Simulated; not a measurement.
**SnSe: further runs on the relaxed cell**


Method: DFT PBE+D3(BJ), scalar-relativistic, plane waves, PAW.

1 further run of the same task is left out (set aside as unsound or not needed).

### Step 1. Starting point

It takes space group Fm-3m (No. 225, cubic). Conventional cell: a = 5.978 Å, b = 5.978 Å, c = 5.978 Å, α = 90.00°, β = 90.00°, γ = 90.00°. Around Sn (site symmetry m-3m) lie 6 Se at 2.99 Å. Se (site symmetry m-3m) is surrounded by 6 Sn at 2.99 Å.

Coordinates:

```xyz
2
Lattice="0.0000 2.9888 2.9888 2.9888 0.0000 2.9888 2.9888 2.9888 0.0000" Properties=species:S:1:pos:R:3 pbc="T T T"
Sn    0.0000    0.0000    0.0000
Se    2.9888    2.9888    2.9888
```

This cell was relaxed beforehand with the same method: volume 26.70 Å³/atom, gap on the mesh 0.52 eV.

### Step 2. Level of theory: PBE+D3(BJ) with spin-orbit coupling

Contents of input.yaml:

```yaml
crystal:
  lattice:
    - [0.0, 2.988768824, 2.988768824]
    - [2.988768824, 0.0, 2.988768824]
    - [2.988768824, 2.988768824, 0.0]
  atoms:
    - { symbol: Sn, position: [0.0, 0.0, 0.0] }
    - { symbol: Se, position: [0.5, 0.5, 0.5] }
basis:
  ecutwfc: 420
kpoints:
  mp_grid: { grid: [10, 10, 10] }
  band_path:
    path:
      - [[0.0, 0.0, 0.0], [0.5, 0.0, 0.5], [0.625, 0.25, 0.625]]
      - [[0.375, 0.375, 0.75], [0.0, 0.0, 0.0], [0.5, 0.5, 0.5], [0.5, 0.25, 0.75], [0.5, 0.0, 0.5]]
    npoints: 10
hamiltonian:
  xc: pbe
  dispersion: d3bj
scf:
  occupations: { method: gaussian, width: 0.02 }
output:
  forces: true
  stress: true
  eigenvalues: true
  populations: true
  dos: { projected: true, de: 0.02 }
  bader: false
  write_density: true
  write_potential: true
  elf: true
  volumetric_format: npy
magnetization:
  noncollinear: true
  spin_orbit: true
```

Command:

```console
$ dft run input.yaml --threads 1 --pin off --max-ram 2560MiB --backend cpu --events-out ev --progress --plain --runs-dir out
```

What it wrote:

```text
Warning: RAYON_NUM_THREADS=1 ignored (pool sized by the plan → 1); use --threads N
Engine: dft, x86_64-unknown-linux-gnu
Pseudopotentials: kind: paw_fr
Pseudopotential: Sn, paw_fr, valence charge 14, recommended cutoff 420 eV (normal), Sn.paw#standard-fr
Pseudopotential: Se, paw_fr, valence charge 16, recommended cutoff 420 eV (normal), Se.paw#standard-fr
Functional definition: PBE
  parameter kappa = 0.804
  parameter beta = 0.06672455060314922
  exchange = pbe_x(kappa = kappa, mu = beta*pi^2/3)
  correlation = pbe_c(beta = beta)
non-collinear run that drives no moment, with spin-orbit: no starting moment large enough to seed its density (crystal.atoms[].spin), no starting occupations that ask for one, no magnetisation constraint and no magnetic field, so the semilocal B_xc is pinned to zero
Crystal: 2 atoms, lattice volume = 53.396 Å³
Basis set: ecut = 420 eV, 1037 PW (Γ), exchange–correlation on 60×60×60 points (8 copies of the dense FFT grid, shifted against one another)
Bands: 38, of which v1, the nominal top of the filled ones, is band 30 counted from 1 (29 counted from 0)
Symmetry: 48 space group operations + 48 with time reversal
Magnetic group: BNS 225.117 (UNI 1619), of the structure as read, at distance tolerance 3.8e-5 Å
k-points: 47 of 1000
Projection manifold: j_resolved (fully-relativistic pseudo-atomic orbitals)
Non-local potential: Sn, projectors of the file, l = 0: 2, l = 1: 4, l = 2: 4, l = 3: 4
Non-local potential: Se, projectors of the file, l = 0: 2, l = 1: 4, l = 2: 6, l = 3: 2
PAW form: soft (Blöchl's): semilocal exchange-correlation on the pseudo side does not see the compensation charge
PAW one-centre angular grid: Sn, 590 points (default); XC on 64 Gauss nodes
PAW one-centre angular grid: Se, 590 points (default); XC on 96 Gauss nodes
Initial density: superposition of atomic densities (chi_scale 0.1, normalization cell, long waves kept (reshape's long-wave potential 0.00 eV rms))
Initial wavefunctions: pseudopotential atomic-orbital guess
Functional: x = pbe(κ = 0.804, μ = 0.2195149727645171), c = pbe(β = 0.06672455060314922)
SCF iter   1: F=—  HF=-11497.294504 eV  |F-HF|=—  |Δ(HF+E_count)|=         —  Δρ=2.46e-2  dr2=3.58e-1  dr2_m=0.00e0 (ungated)  ethr=3.10e-3  |M|=0.00e0 ∫|m|=0.00e0 μB  |m|>n=0.0e0 m-floor=0.0e0 τ_xc=0.0e0  β_m=0.30  ⟨swp⟩=9.4  Hψ=4565  notcnv=0
preconditioner: auto → none  [insulator: Δε(μ)=0.419 eV  Ē_g=9.376 eV  σ=0.020 eV  W_gap=1.00  n_scr=14 (ndim 8)  ℏωp=16.1 eV  f_vac=0.000  D(μ)=0.00/eV (n_scr^D=0)  ε∞_Penn≈3.9]
SCF iter   2: F=—  HF=-11497.186596 eV  |F-HF|=—  |Δ(HF+E_count)|=   1.08e-1  Δρ=1.39e-2  dr2=7.79e-2  dr2_m=0.00e0 (ungated)  ethr=1.19e-3  |M|=0.00e0 ∫|m|=0.00e0 μB  |m|>n=0.0e0 m-floor=0.0e0 τ_xc=0.0e0  β_m=0.39  ⟨swp⟩=3.6  Hψ=1691  notcnv=0  defer=110
SCF iter   3: F=—  HF=-11497.168054 eV  |F-HF|=—  |Δ(HF+E_count)|=   1.85e-2  Δρ=6.31e-3  dr2=1.53e-2  dr2_m=0.00e0 (ungated)  ethr=2.60e-4  |M|=0.00e0 ∫|m|=0.00e0 μB  |m|>n=0.0e0 m-floor=0.0e0 τ_xc=0.0e0  β_m=0.53  ⟨swp⟩=3.0  Hψ=1396  notcnv=0  defer=110
SCF iter   4: F=—  HF=-11497.165913 eV  |F-HF|=—  |Δ(HF+E_count)|=   2.14e-3  Δρ=6.41e-4  dr2=2.08e-4  dr2_m=0.00e0 (ungated)  ethr=5.11e-5  |M|=0.00e0 ∫|m|=0.00e0 μB  |m|>n=0.0e0 m-floor=0.0e0 τ_xc=0.0e0  β_m=0.55  ⟨swp⟩=3.0  Hψ=1629  notcnv=0  defer=110
SCF iter   5: F=—  HF=-11497.165991 eV  |F-HF|=—  |Δ(HF+E_count)|=   7.87e-5  Δρ=1.63e-4  dr2=7.03e-6  dr2_m=0.00e0 (ungated)  ethr=6.93e-7  |M|=0.00e0 ∫|m|=0.00e0 μB  |m|>n=0.0e0 m-floor=0.0e0 τ_xc=0.0e0  β_m=0.74  ⟨swp⟩=3.0  Hψ=1379  notcnv=0  defer=110
SCF iter   6: F=—  HF=-11497.166000 eV  |F-HF|=—  |Δ(HF+E_count)|=   8.83e-6  Δρ=2.88e-5  dr2=3.75e-7  dr2_m=0.00e0 (ungated)  ethr=2.34e-8  |M|=0.00e0 ∫|m|=0.00e0 μB  |m|>n=0.0e0 m-floor=0.0e0 τ_xc=0.0e0  β_m=0.69  ⟨swp⟩=2.0  Hψ=1081  notcnv=0  defer=110
SCF iter   7: F=-11497.166000 eV  HF=-11497.166000 eV  |F-HF|=1.46e-9  |Δ(HF+E_count)|=   1.01e-7  Δρ=4.18e-6  dr2=8.18e-9  dr2_m=0.00e0 (ungated)  ethr=3.33e-10  |M|=0.00e0 ∫|m|=0.00e0 μB  |m|>n=0.0e0 m-floor=0.0e0 τ_xc=0.0e0  ⟨swp⟩=13.9  Hψ=6893  notcnv=0
SCF 1 converged in 7 iterations: F = -11497.166000 eV  dr2 = 8.18e-9
NSCF: frozen V_eff on 62 k-points
SCF converged after 7 iterations
Magnetization: |M| = 0.0000 μB,  M = (+0.0000, +0.0000, +0.0000) μB
Absolute magnetization: 0.0000 μB (∫|m|)
  site 0: m = (+0.0000, +0.0000, +0.0000) μB, |m| = 0.0000 μB  (R = 1.23 Å)
  site 1: m = (+0.0000, +0.0000, +0.0000) μB, |m| = 0.0000 μB  (R = 1.23 Å)
Free energy (F): -11497.166000 eV
Harris-Foulkes:  -11497.166000 eV  (|F-HF|=1.46e-9)
Internal energy: -11497.166000 eV  (E = F + TS)
E sigma→0 (E₀):  -11497.166000 eV
Fermi energy:    9.603027 eV
--- Per-component energies (eV) ---
  E_band       = -467.955906
  E_kinetic    = 303.995809
  E_local      = -3289.065596  (includes V_loc(G=0)·N_el)
  E_nonlocal   = -628.079652
  E_hartree    = 1735.604704
  E_xc         = -488.173252
  E_vxc        = -195.339839  (∫ρ·V_xc dr)
  E_paw        = -6046.584872  (= ΣΔE_a)
  E_vpaw       = -130.677161  (= ΣTr[D̂ρ^β])
  E_aug_tail   = -0.000629  (compensation charges beyond the density's cutoff)
  E_ewald      = -3084.140114
  E_disp       = -0.722398  (pairwise vdW)
  E_smearing   = -0.000000  (= −TS)
  E_closure    = -0.000000  (closes the sum)
  Σ components = -11497.166000   (vs F -11497.166000, Δ=0.00e0)
--- Forces (eV/Å), atoms counted from 1 ---
  atom   1  Sn     0.00000000    -0.00000000     0.00000000
  atom   2  Se     0.00000000    -0.00000000     0.00000000
  max |Σ_I F_I| component: 1.08e-28 eV/Å
--- Stress (GPa, compression-positive) ---
       -0.074762       0.000000       0.000000
        0.000000      -0.074762      -0.000000
        0.000000      -0.000000      -0.074762
  P = ⅓ Tr σ = -0.0748 GPa (-0.748 kbar)
--- Band table (eV; the first three rows and the last of 47) ---
  k-point 0: bands = ["-38.8640", "-38.8640", "-38.8640", "-38.8640", "-37.9707", "-37.9707", "-37.9707", "-37.9707", "-37.9696", "-37.9696", "-12.8119", "-12.8119", "-12.8119", "-12.8119", "-11.7751", "-11.7751", "-11.7743", "-11.7743", "-11.7743", "-11.7743", "-4.6220", "-4.6220", "4.4016", "4.4016", "6.8391", "6.8391", "7.2811", "7.2811", "7.2811", "7.2811", "13.2436", "13.2436", "14.0452", "14.0452", "14.0452", "14.0452", "15.2255", "15.2255"]
  k-point 1: bands = ["-38.8640", "-38.8640", "-38.8640", "-38.8640", "-37.9707", "-37.9707", "-37.9707", "-37.9707", "-37.9696", "-37.9696", "-12.8120", "-12.8120", "-12.8114", "-12.8114", "-11.7751", "-11.7751", "-11.7742", "-11.7742", "-11.7737", "-11.7737", "-4.5488", "-4.5488", "3.9696", "3.9696", "6.9318", "6.9318", "7.2913", "7.2913", "7.5526", "7.5526", "12.7538", "12.7538", "13.3950", "13.3950", "13.4794", "13.4794", "15.2338", "15.2338"]
  k-point 2: bands = ["-38.8640", "-38.8640", "-38.8639", "-38.8639", "-37.9707", "-37.9707", "-37.9707", "-37.9707", "-37.9696", "-37.9696", "-12.8122", "-12.8122", "-12.8100", "-12.8100", "-11.7769", "-11.7769", "-11.7720", "-11.7720", "-11.7720", "-11.7720", "-4.3426", "-4.3426", "3.0890", "3.0890", "7.0208", "7.0208", "7.3269", "7.3269", "8.1503", "8.1503", "11.8282", "11.8282", "12.3345", "12.3345", "12.5001", "12.5001", "15.3410", "15.3410"]
  k-point 46: bands = ["-38.8639", "-38.8639", "-38.8639", "-38.8639", "-37.9707", "-37.9707", "-37.9707", "-37.9707", "-37.9695", "-37.9695", "-12.8118", "-12.8118", "-12.8083", "-12.8083", "-11.7839", "-11.7839", "-11.7720", "-11.7720", "-11.7623", "-11.7623", "-3.3225", "-3.3225", "2.4952", "2.4952", "4.2865", "4.2865", "4.8403", "4.8403", "8.1421", "8.1421", "11.3932", "11.3932", "13.7231", "13.7231", "14.6225", "14.6225", "15.9659", "15.9659"]
--- Löwdin populations: 2 sites ---
  site symbol       q [e]
     0     Sn     13.6465
     1     Se     16.2950
  spilling = 0.001950 (of n_electrons = 30.000000)
```

Wall time 20 s (1 thread of AMD EPYC 9R14 (Zen 4), shared host); peak memory 0.57 GiB.

Site by site:

```
atom  Löwdin electrons
 Sn1             13.65
 Se2             16.30
```

bands.tsv at the labelled points (eV, zero at the valence-band top; the bands nearest the gap):

```
point  band 27  band 28  band 29  band 30  band 31  band 32  band 33  band 34
    Γ    -2.16    -2.16    -2.16    -2.16     3.80     3.80     4.60     4.60
    X    -3.93    -3.93    -3.66    -3.66     2.91     2.91     5.11     5.11
    U    -3.33    -3.33    -2.55    -2.55     3.15     3.15     3.67     3.67
    K    -3.33    -3.33    -2.55    -2.55     3.15     3.15     3.67     3.67
    Γ    -2.16    -2.16    -2.16    -2.16     3.80     3.80     4.60     4.60
    L    -1.94    -1.94    -0.12    -0.12     0.62     0.62     1.02     1.02
    W    -4.88    -4.88    -0.86    -0.86     1.44     1.44     4.72     4.72
    X    -3.93    -3.93    -3.66    -3.66     2.91     2.91     5.11     5.11
```

Highest filled and lowest empty level along the path:

```
distance (1/Å)  highest filled (eV)  lowest empty (eV)
          0.00                -2.16               3.80
          0.42                -1.00               1.49
          0.84                -3.54               3.06
          1.13                -3.61               2.97
          1.27                -3.19               3.31
          1.42                -2.55               3.15
          1.76                -0.85               1.32
          2.20                -1.18               2.26
          2.63                -2.09               3.66
          2.99                -1.00               1.93
          3.36                -0.18               0.70
          3.67                -0.55               0.62
          3.97                -0.87               1.23
          4.24                -0.99               1.58
          4.45                -2.53               3.45
          4.66                -3.63               2.94
```

States per cell in windows of 1 eV, from dos.tsv and pdos.tsv (zero at the valence-band top):

```csv
from,to,total,Sn 5s,Sn 5p,Se 4p
-8,-7,1.36,0.86,0.03,0.41
-7,-6,0.55,0.35,0.02,0.13
-6,-5,0.23,0.04,0.07,0.10
-5,-4,0.86,0.03,0.31,0.51
-4,-3,1.65,0.05,0.46,1.11
-3,-2,1.70,0.08,0.29,1.30
-2,-1,0.88,0.19,0.17,0.50
-1,0,0.73,0.17,0.15,0.38
0,1,0.27,0.01,0.17,0.04
1,2,1.28,0.03,0.97,0.16
2,3,1.24,0.03,0.85,0.24
3,4,1.82,0.03,0.98,0.41
```

The solved bands begin to run out at 4.5 eV, so nothing above is shown.

Below -8 eV lie 22 or so more states.

Axes a, b and c in the maps are those of this run's conventional cell (a, b, c = 5.978, 5.978, 5.978 Å).

Density in a lattice plane of the grid's cell (edges 5.98 and 5.98 Å, at 0.000 of the third edge), which holds Sn and Se.

Ten even steps from '0' (0.06 e/Å³) to '9' (45.34 e/Å³):
```
210000000002420000000001
000000000000000000000000
000000000000000000000000
000000000000000000000000
000000000000000000000000
000000000000000000000000
000000000000000000000000
000000000000000000000000
420000000001210000000002
951000000012321000000015
420000000001210000000002
000000000000000000000000
000000000000000000000000
000000000000000000000000
000000000000000000000000
000000000000000000000000
000000000000000000000000
000000000000000000000000
210000000002420000000001
321000000015951000000012
```
Columns run along the first of these edges and rows up along the second, over one cell in 24 and 20 even steps from the bottom left corner. Atoms in the plane (fractional): Sn at (0.00, 0.00), Sn at (0.50, 0.50), Se at (0.00, 0.50), Se at (0.50, 0.00).

ELF in the same plane.

Values, 12 rows by 12 columns:
```
0.09 0.26 0.32 0.33 0.72 0.75 0.58 0.75 0.72 0.33 0.32 0.26
0.33 0.32 0.25 0.16 0.50 0.72 0.77 0.72 0.50 0.16 0.25 0.32
0.40 0.33 0.16 0.06 0.16 0.33 0.40 0.33 0.16 0.06 0.16 0.33
0.77 0.72 0.50 0.16 0.25 0.32 0.33 0.32 0.25 0.16 0.50 0.72
0.58 0.75 0.72 0.33 0.32 0.26 0.09 0.26 0.32 0.33 0.72 0.75
0.10 0.58 0.77 0.40 0.33 0.09 0.00 0.09 0.33 0.40 0.77 0.58
0.58 0.75 0.72 0.33 0.32 0.26 0.09 0.26 0.32 0.33 0.72 0.75
0.77 0.72 0.50 0.16 0.25 0.32 0.33 0.32 0.25 0.16 0.50 0.72
0.40 0.33 0.16 0.06 0.16 0.33 0.40 0.33 0.16 0.06 0.16 0.33
0.33 0.32 0.25 0.16 0.50 0.72 0.77 0.72 0.50 0.16 0.25 0.32
0.09 0.26 0.32 0.33 0.72 0.75 0.58 0.75 0.72 0.33 0.32 0.26
0.00 0.09 0.33 0.40 0.77 0.58 0.10 0.58 0.77 0.40 0.33 0.09
```
Columns run along the first of these edges and rows up along the second, over one cell in 12 and 12 even steps from the bottom left corner. Atoms in the plane (fractional): Sn at (0.00, 0.00), Sn at (0.50, 0.50), Se at (0.00, 0.50), Se at (0.50, 0.00).

Both are smooth fields of the valence electrons: close to the nuclei they are not physical.

The highest ELF values outside the cores: 0.79 in the shell around Se, 0.8 Å from Se.

(Part 1 of 2 ends here.)
